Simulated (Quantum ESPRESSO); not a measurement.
Crystal: Si.

```
CELL_PARAMETERS angstrom
-1.63225 1.68877 1.16667
1.73080 -1.69330 1.29369
1.62460 1.68565 -1.17225
ATOMIC_POSITIONS crystal
Si 0.00000 0.00000 0.00000
```

This isn't the form of Si at room conditions, which is diamond.

```yaml
Program: Quantum ESPRESSO 7.5
Task: relaxation of cell and atoms
Functional: PBE
Dispersion: rVV10
Potentials_or_basis: PseudoDojo 0.4.1 SR PBE standard
Cutoff: 490 eV
Density_cutoff: 1959 eV
k_mesh: 9 × 9 × 8
Occupations: fermi-dirac, width 0.136 eV
Spin: no spin polarisation
```

At the start: pressure 5.0 GPa; volume 13.91 Å³/atom.

Question: How do energy, volume and symmetry change on relaxing?

Answer: Over 22 steps the energy falls by 43.5 meV/atom and the volume is 14.38 Å³/atom (+3.4 %); space group C2/m (No. 12, to 0.05 Å).

Step by step:
```csv
step,energy change (eV),largest force (eV/Å),pressure (GPa),volume (Å³)
1,0.0000,0.0000,5.00,13.91
2,-0.0111,0.0000,2.80,14.17
3,-0.0252,0.0000,-1.41,14.74
4,-0.0287,0.0000,-2.17,14.83
5,-0.0347,0.0000,-2.10,14.77
6,-0.0368,0.0000,-0.75,14.56
7,-0.0376,0.0000,-0.12,14.45
8,-0.0379,0.0000,0.30,14.38
9,-0.0383,0.0000,0.56,14.34
10,-0.0338,0.0000,2.25,14.11
11,-0.0396,0.0000,0.60,14.34
12,-0.0405,0.0000,0.65,14.33
13,-0.0381,0.0000,0.25,14.36
14,-0.0419,0.0000,0.18,14.39
15,-0.0423,0.0000,0.12,14.40
16,-0.0431,0.0000,-0.32,14.45
17,-0.0432,0.0000,-0.31,14.45
18,-0.0434,0.0000,-0.08,14.41
19,-0.0434,0.0000,0.07,14.38
20,-0.0434,0.0000,0.16,14.37
21,-0.0435,0.0000,0.15,14.37
22,-0.0435,0.0000,0.06,14.38
```

Final structure:
```yaml
crystal:
  lattice:
    - [-1.60101, 1.64936, 1.35668]
    - [1.64397, -1.60708, 1.35922]
    - [1.60546, 1.61222, -1.30806]
  atoms:
    - { symbol: Si, position: [0.00000, 0.00000, 0.00000] }
```

Caveat: the k mesh is coarse; rVV10's parameter b was fitted to another functional; pairwise dispersion overbinds metals, which lowers pressure and volume.

Cost: the Quantum ESPRESSO run behind this needed 2.2 min of wall time on one thread of AMD EPYC 7R13 (Zen 3). The host was shared with other jobs.
